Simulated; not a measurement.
# Ti₂O: a line through an energy map

How does the energy of Ti2O (P-3m1, No. 164; 3 atoms in the cell) vary with lattice constant c, at lattice constant a (and b) = 2.854 Å?

Computed with an electronic-structure code (DFT PBE+U, scalar-relativistic, plane waves, PAW, unless a step's input says otherwise).

16 further runs of the same task are left out: 1 for a known fault of the program, 15 set aside as unsound or not needed. Runs told in other sessions of the task aren't counted.

## Step 1: The structure to begin with

Symmetry: P-3m1, No. 164, trigonal system. Conventional cell: a = 2.994 Å, b = 2.994 Å, c = 4.887 Å, α = 90.00°, β = 90.00°, γ = 120.00°. Ti (site symmetry 3m) is surrounded by 3 O at 2.17 Å. O (site symmetry -3m) has 6 Ti at 2.17 Å in its first shell of neighbours.

As a file:

```
CELL_PARAMETERS angstrom
2.99382 0.00000 0.00000
-1.49691 2.59272 0.00000
0.00000 0.00000 4.88746
ATOMIC_POSITIONS crystal
Ti 0.66667 0.33333 0.26884
Ti 0.33333 0.66667 0.73116
O 0.00000 0.00000 0.00000
```

It is the result of an earlier relaxation at this level (volume 12.65 Å³/atom; gap on the mesh: none (metal)).

## Step 2: Plan of the line

The energy is mapped over the lattice constants a and c of the conventional cell.

- lattice constant a (and b): 7 values from 2.784 to 3.203 Å
- lattice constant c: 7 values from 4.643 to 5.132 Å

Nothing else is relaxed (fractional coordinates fixed). Energies count from the relaxed crystal. Points are written as (first, second).

## Step 3: The run at (2.854 Å, 4.643 Å)

Contents of input.yaml:

```yaml
crystal:
  lattice:
    - [2.8541, 0.0, 0.0]
    - [-1.42705, 2.4717231049, 0.0]
    - [0.0, 0.0, 4.6431]
  atoms:
    - { symbol: Ti, position: [0.6666666667, 0.3333333333, 0.2688408498] }
    - { symbol: Ti, position: [0.3333333333, 0.6666666667, 0.7311591502] }
    - { symbol: O, position: [0.0, 0.0, 0.0] }
basis:
  ecutwfc: 520.0
kpoints:
  mp_grid: { grid: [15, 15, 8] }
hamiltonian:
  xc: pbe
  pseudopotentials: { kind: paw, paw: { folder: soft_1 } }
  hubbard: { sites: [{ species: Ti, l: d, u_eff: 4.0 }] }
scf:
  occupations: { method: gaussian, width: 0.15 }
output:
  forces: true
  stress: true
  eigenvalues: true
```

Command:

```console
$ dft run input.yaml --threads 2 --pin off --max-ram 4096MiB --backend cpu --events-out ev --progress --plain --runs-dir out
```

The program printed, cut to the lines that bear on the results:

```text
Warning: RAYON_NUM_THREADS=2 ignored (pool sized by the plan → 2); use --threads N
Ti: projections on atomic orbitals take those of the free atom [Ne] 3s2 3p6 3d2 4s2, of charge +0.00 (hamiltonian.pseudopotentials.projection_atoms); the dataset's partial waves leave at most 4.5e-7 of an orbital's norm unspanned inside its sphere
O: projections on atomic orbitals take those of the free atom [He] 2s2 2p4, of charge +0.00 (hamiltonian.pseudopotentials.projection_atoms); the dataset's partial waves leave at most 1.9e-8 of an orbital's norm unspanned inside its sphere
[...]
Pseudopotentials: kind: paw
Pseudopotential: Ti, paw, valence charge 12, recommended cutoff 420 eV (normal), <dir>
Pseudopotential: O, paw, valence charge 6, recommended cutoff 420 eV (normal), <dir>
Functional definition: PBE
[...]
Crystal: 3 atoms, lattice volume = 32.755 Å³
Basis set: ecut = 520 eV, 881 PW (Γ), exchange–correlation on 48×48×72 points (8 copies of the dense FFT grid, shifted against one another)
Bands: 19, of which v1, the nominal top of the filled ones, is band 15 counted from 1 (14 counted from 0)
Symmetry: 12 space group operations
Space group: P-3m1 (ITA 164), of the structure as read, at distance tolerance 3.2e-5 Å
k-points: 192 of 1800
[...]
SCF iter   1: F=—  HF=-5563.878160 eV  |F-HF|=—  |Δ(HF+E_count)|=         —  Δρ=1.34e-1  dr2=1.34e1  ethr=3.10e-3  ⟨swp⟩=3.9  Hψ=13931  notcnv=0
[...]
SCF iter   9: F=-5561.180496 eV  HF=-5561.180496 eV  |F-HF|=3.02e-8  |Δ(HF+E_count)|=   2.98e-6  Δρ=1.06e-5  dr2=2.43e-8  ethr=3.33e-10  ⟨swp⟩=5.9  Hψ=20249  notcnv=0
[...]
SCF converged after 9 iterations
Free energy (F): -5561.180496 eV
[...]
E sigma→0 (E₀):  -5561.174507 eV
Entropy (-TS):   -0.011978 eV (-3.993 meV/atom)
Fermi energy:    17.764116 eV
[...]
--- Forces (eV/Å), atoms counted from 1 ---
  atom   1  Ti     0.00000000     0.00000000     0.27632336
  atom   2  Ti    -0.00000000    -0.00000000    -0.27632336
  atom   3  O     -0.00000000     0.00000000     0.00000000
[...]
--- Stress (GPa, compression-positive) ---
       33.774788      -0.000000       0.000000
        0.000000      33.774788      -0.000000
        0.000000       0.000000      34.844993
  P = ⅓ Tr σ = 34.1315 GPa (341.315 kbar)
--- Band table (eV; the first three rows and the last of 192) ---
  k-point 0: bands = ["-40.1424", "-39.9402", "-16.9482", "-16.0472", "-16.0472", "-15.9349", "-15.9349", "-15.9240", "-4.1735", "9.2503", "11.1033", "11.1033", "13.5188", "17.3338", "17.7270", "18.3738", "18.3738", "19.0566", "19.0566"]
[...]
Occupation matrices written to <dir>
```

Run time: 14 s. Hardware: 2 threads of Arm Neoverse N1, shared host; peak memory 0.52 GiB.

On the map this point reads 162 meV/atom.

## Step 4: The run at (2.854 Å, 4.724 Å)

input.yaml: that of step 3 with these lines changed.

```diff
@@ -4,3 +4,3 @@
     - [-1.42705, 2.4717231049, 0.0]
-    - [0.0, 0.0, 4.6431]
+    - [0.0, 0.0, 4.7245]
   atoms:
```

Command:

```console
$ dft run input.yaml --threads 2 --pin off --max-ram 4096MiB --backend cpu --events-out ev --progress --plain --runs-dir out
```

The program printed, cut to the lines that bear on the results:

```text
[...]
SCF converged after 10 iterations
Free energy (F): -5561.290002 eV
[...]
E sigma→0 (E₀):  -5561.283393 eV
Entropy (-TS):   -0.013218 eV (-4.406 meV/atom)
Fermi energy:    17.422270 eV
[...]
--- Forces (eV/Å), atoms counted from 1 ---
  atom   1  Ti     0.00000000     0.00000000     0.35730689
  atom   2  Ti    -0.00000000    -0.00000000    -0.35730689
  atom   3  O      0.00000000    -0.00000000     0.00000000
[...]
--- Stress (GPa, compression-positive) ---
       30.299106      -0.000000       0.000000
       -0.000000      30.299106       0.000000
        0.000000       0.000000      26.404643
  P = ⅓ Tr σ = 29.0010 GPa (290.010 kbar)
--- Band table (eV; the first three rows and the last of 192) ---
  k-point 0: bands = ["-40.5036", "-40.3247", "-17.2687", "-16.4047", "-16.4047", "-16.3318", "-16.3071", "-16.3071", "-4.4280", "9.0052", "10.9416", "10.9416", "13.1111", "16.9662", "17.3181", "18.0384", "18.0384", "18.6974", "18.6974"]
[...]
Occupation matrices written to <dir>
```

Run time: 14 s. Hardware: 2 threads of Arm Neoverse N1, shared host; peak memory 0.53 GiB.

On the map this point reads 125 meV/atom.

## Step 5: The run at (2.854 Å, 4.806 Å)

input.yaml: that of step 4 with these lines changed.

```diff
@@ -4,3 +4,3 @@
     - [-1.42705, 2.4717231049, 0.0]
-    - [0.0, 0.0, 4.7245]
+    - [0.0, 0.0, 4.806]
   atoms:
```

Command:

```console
$ dft run input.yaml --threads 2 --pin off --max-ram 4096MiB --backend cpu --events-out ev --progress --plain --runs-dir out
```

The program printed, cut to the lines that bear on the results:

```text
Warning: RAYON_NUM_THREADS=2 ignored (pool sized by the plan → 2); use --threads N
Ti: projections on atomic orbitals take those of the free atom [Ne] 3s2 3p6 3d2 4s2, of charge +0.00 (hamiltonian.pseudopotentials.projection_atoms); the dataset's partial waves leave at most 4.5e-7 of an orbital's norm unspanned inside its sphere
O: projections on atomic orbitals take those of the free atom [He] 2s2 2p4, of charge +0.00 (hamiltonian.pseudopotentials.projection_atoms); the dataset's partial waves leave at most 1.9e-8 of an orbital's norm unspanned inside its sphere
[...]
[... 4 set-up lines as earlier in the session ...]
[...]
Crystal: 3 atoms, lattice volume = 33.904 Å³
[...]
SCF converged after 10 iterations
Free energy (F): -5561.370829 eV
[...]
E sigma→0 (E₀):  -5561.363585 eV
Entropy (-TS):   -0.014489 eV (-4.830 meV/atom)
Fermi energy:    17.085649 eV
[...]
--- Forces (eV/Å), atoms counted from 1 ---
  atom   1  Ti     0.00000000     0.00000000     0.41676457
  atom   2  Ti    -0.00000000    -0.00000000    -0.41676457
  atom   3  O      0.00000000     0.00000000     0.00000000
[...]
--- Stress (GPa, compression-positive) ---
       27.091650       0.000000       0.000000
        0.000000      27.091650       0.000000
        0.000000       0.000000      18.771815
  P = ⅓ Tr σ = 24.3184 GPa (243.184 kbar)
--- Band table (eV; the first three rows and the last of 192) ---
  k-point 0: bands = ["-40.8568", "-40.6985", "-17.5847", "-16.7535", "-16.7535", "-16.7291", "-16.6687", "-16.6687", "-4.6673", "8.7701", "10.7916", "10.7916", "12.7170", "16.6039", "16.9231", "17.7070", "17.7070", "18.3448", "18.3448"]
[...]
Occupation matrices written to <dir>
```

Run time: 14 s. Hardware: 2 threads of Arm Neoverse N1, shared host; peak memory 0.53 GiB.

On the map this point reads 98 meV/atom.

## Step 6: Grid point (2.854 Å, 4.887 Å)

input.yaml: that of step 5 with these lines changed.

```diff
@@ -4,3 +4,3 @@
     - [-1.42705, 2.4717231049, 0.0]
-    - [0.0, 0.0, 4.806]
+    - [0.0, 0.0, 4.8874565689]
   atoms:
```

Command:

```console
$ dft run input.yaml --threads 2 --pin off --max-ram 4096MiB --backend cpu --events-out ev --progress --plain --runs-dir out
```

The program printed, cut to the lines that bear on the results:

```text
Warning: RAYON_NUM_THREADS=2 ignored (pool sized by the plan → 2); use --threads N
Ti: projections on atomic orbitals take those of the free atom [Ne] 3s2 3p6 3d2 4s2, of charge +0.00 (hamiltonian.pseudopotentials.projection_atoms); the dataset's partial waves leave at most 4.5e-7 of an orbital's norm unspanned inside its sphere
O: projections on atomic orbitals take those of the free atom [He] 2s2 2p4, of charge +0.00 (hamiltonian.pseudopotentials.projection_atoms); the dataset's partial waves leave at most 1.9e-8 of an orbital's norm unspanned inside its sphere
[...]
[... 4 set-up lines as earlier in the session ...]
[...]
Crystal: 3 atoms, lattice volume = 34.479 Å³
[...]
SCF converged after 10 iterations
Free energy (F): -5561.425621 eV
[...]
E sigma→0 (E₀):  -5561.417728 eV
Entropy (-TS):   -0.015786 eV (-5.262 meV/atom)
Fermi energy:    16.756309 eV
[...]
--- Forces (eV/Å), atoms counted from 1 ---
  atom   1  Ti     0.00000000     0.00000000     0.45127271
  atom   2  Ti    -0.00000000    -0.00000000    -0.45127271
  atom   3  O      0.00000000    -0.00000000     0.00000000
[...]
--- Stress (GPa, compression-positive) ---
       24.132085       0.000000       0.000000
       -0.000000      24.132085       0.000000
        0.000000       0.000000      11.902210
  P = ⅓ Tr σ = 20.0555 GPa (200.555 kbar)
--- Band table (eV; the first three rows and the last of 192) ---
  k-point 0: bands = ["-41.2016", "-41.0613", "-17.8955", "-17.1153", "-17.0934", "-17.0934", "-17.0198", "-17.0198", "-4.8913", "8.5448", "10.6533", "10.6533", "12.3359", "16.2475", "16.5411", "17.3809", "17.3809", "17.9995", "17.9995"]
[...]
Occupation matrices written to <dir>
```

It took 14 s on 2 threads of Arm Neoverse N1, shared host; peak memory 0.54 GiB.

On the map this point reads 80 meV/atom.

## Step 7: Grid point (2.854 Å, 4.969 Å)

input.yaml: that of step 6 with these lines changed.

```diff
@@ -4,3 +4,3 @@
     - [-1.42705, 2.4717231049, 0.0]
-    - [0.0, 0.0, 4.8874565689]
+    - [0.0, 0.0, 4.9689]
   atoms:
```

Command:

```console
$ dft run input.yaml --threads 2 --pin off --max-ram 4096MiB --backend cpu --events-out ev --progress --plain --runs-dir out
```

The program printed, cut to the lines that bear on the results:

```text
[...]
SCF converged after 10 iterations
Free energy (F): -5561.457042 eV
[...]
E sigma→0 (E₀):  -5561.448498 eV
Entropy (-TS):   -0.017087 eV (-5.696 meV/atom)
Fermi energy:    16.435199 eV
[...]
--- Forces (eV/Å), atoms counted from 1 ---
  atom   1  Ti     0.00000000     0.00000000     0.45848607
  atom   2  Ti    -0.00000000    -0.00000000    -0.45848607
  atom   3  O      0.00000000    -0.00000000     0.00000000
[...]
--- Stress (GPa, compression-positive) ---
       21.395257      -0.000000      -0.000000
       -0.000000      21.395257       0.000000
       -0.000000       0.000000       5.732290
  P = ⅓ Tr σ = 16.1743 GPa (161.743 kbar)
--- Band table (eV; the first three rows and the last of 192) ---
  k-point 0: bands = ["-41.5382", "-41.4138", "-18.2011", "-17.4907", "-17.4248", "-17.4248", "-17.3608", "-17.3608", "-5.1003", "8.3290", "10.5263", "10.5263", "11.9668", "15.8963", "16.1708", "17.0605", "17.0605", "17.6610", "17.6610"]
[...]
Occupation matrices written to <dir>
```

Wall time 15 s (2 threads of Arm Neoverse N1, shared host); peak memory 0.54 GiB.

That is 70 meV/atom from the zero.

## Step 8: Point (2.854 Å, 5.132 Å)

input.yaml: that of step 7 with these lines changed.

```diff
@@ -4,3 +4,3 @@
     - [-1.42705, 2.4717231049, 0.0]
-    - [0.0, 0.0, 4.9689]
+    - [0.0, 0.0, 5.1318]
   atoms:
```

Command:

```console
$ dft run input.yaml --threads 2 --pin off --max-ram 4096MiB --backend cpu --events-out ev --progress --plain --runs-dir out
```

The program printed, cut to the lines that bear on the results:

```text
[...]
SCF converged after 10 iterations
Free energy (F): -5561.459219 eV
[...]
E sigma→0 (E₀):  -5561.449382 eV
Entropy (-TS):   -0.019674 eV (-6.558 meV/atom)
Fermi energy:    15.817838 eV
[...]
--- Forces (eV/Å), atoms counted from 1 ---
  atom   1  Ti     0.00000000     0.00000000     0.39349056
  atom   2  Ti     0.00000000    -0.00000000    -0.39349056
  atom   3  O      0.00000000     0.00000000     0.00000000
[...]
--- Stress (GPa, compression-positive) ---
       16.492021      -0.000000       0.000000
        0.000000      16.492021       0.000000
        0.000000       0.000000      -4.727167
  P = ⅓ Tr σ = 9.4190 GPa (94.190 kbar)
--- Band table (eV; the first three rows and the last of 192) ---
  k-point 0: bands = ["-42.1880", "-42.0899", "-18.7980", "-18.2113", "-18.0630", "-18.0630", "-18.0147", "-18.0147", "-5.4751", "7.9246", "10.3045", "10.3045", "11.2604", "15.2103", "15.4617", "16.4372", "16.4372", "17.0032", "17.0032"]
[...]
Occupation matrices written to <dir>
```

Run time: 15 s. Hardware: 2 threads of Arm Neoverse N1, shared host; peak memory 0.55 GiB.

On the map this point reads 69 meV/atom.

## Step 9: What came out

| lattice constant c (Å) | step | energy (meV/atom) | slope (meV/atom per Å) | pressure (GPa) | largest force on an atom (eV/Å) |
| --- | --- | --- | --- | --- | --- |
| 4.643 | 3 | 162 | −511 | 34.1 | 0.276 |
| 4.724 | 4 | 125 | −388 | 29.0 | 0.357 |
| 4.806 | 5 | 98 | −276 | 24.3 | 0.417 |
| 4.887 | 6 | 80 | −175 | 20.1 | 0.451 |
| 4.969 | 7 | 70 | −84 | 16.2 | 0.458 |
| 5.050 | – | 66 | −3 | 12.6 | 0.438 |
| 5.132 | 8 | 69 | 69 | 9.4 | 0.393 |

Energies count from the relaxed crystal. Rows without a step come from runs not printed here or follow by symmetry. Slopes come from the forces (and the stress, where the cell changes), not from differences of energies.

In words: Of the points computed the energy is lowest at 5.050 Å, 66 meV/atom from the zero. A fit to energies and slopes at the lowest point and its two neighbours puts the minimum at 5.0536 Å, with a curvature of about 940 meV/atom per Å². The highest point computed, at 4.643 Å, lies 96 meV/atom above the lowest. This is one cut through a surface in two coordinates; the map's lowest point lies off it. Spin polarisation is off in the runs that give these values; a magnetic solution could lie lower.
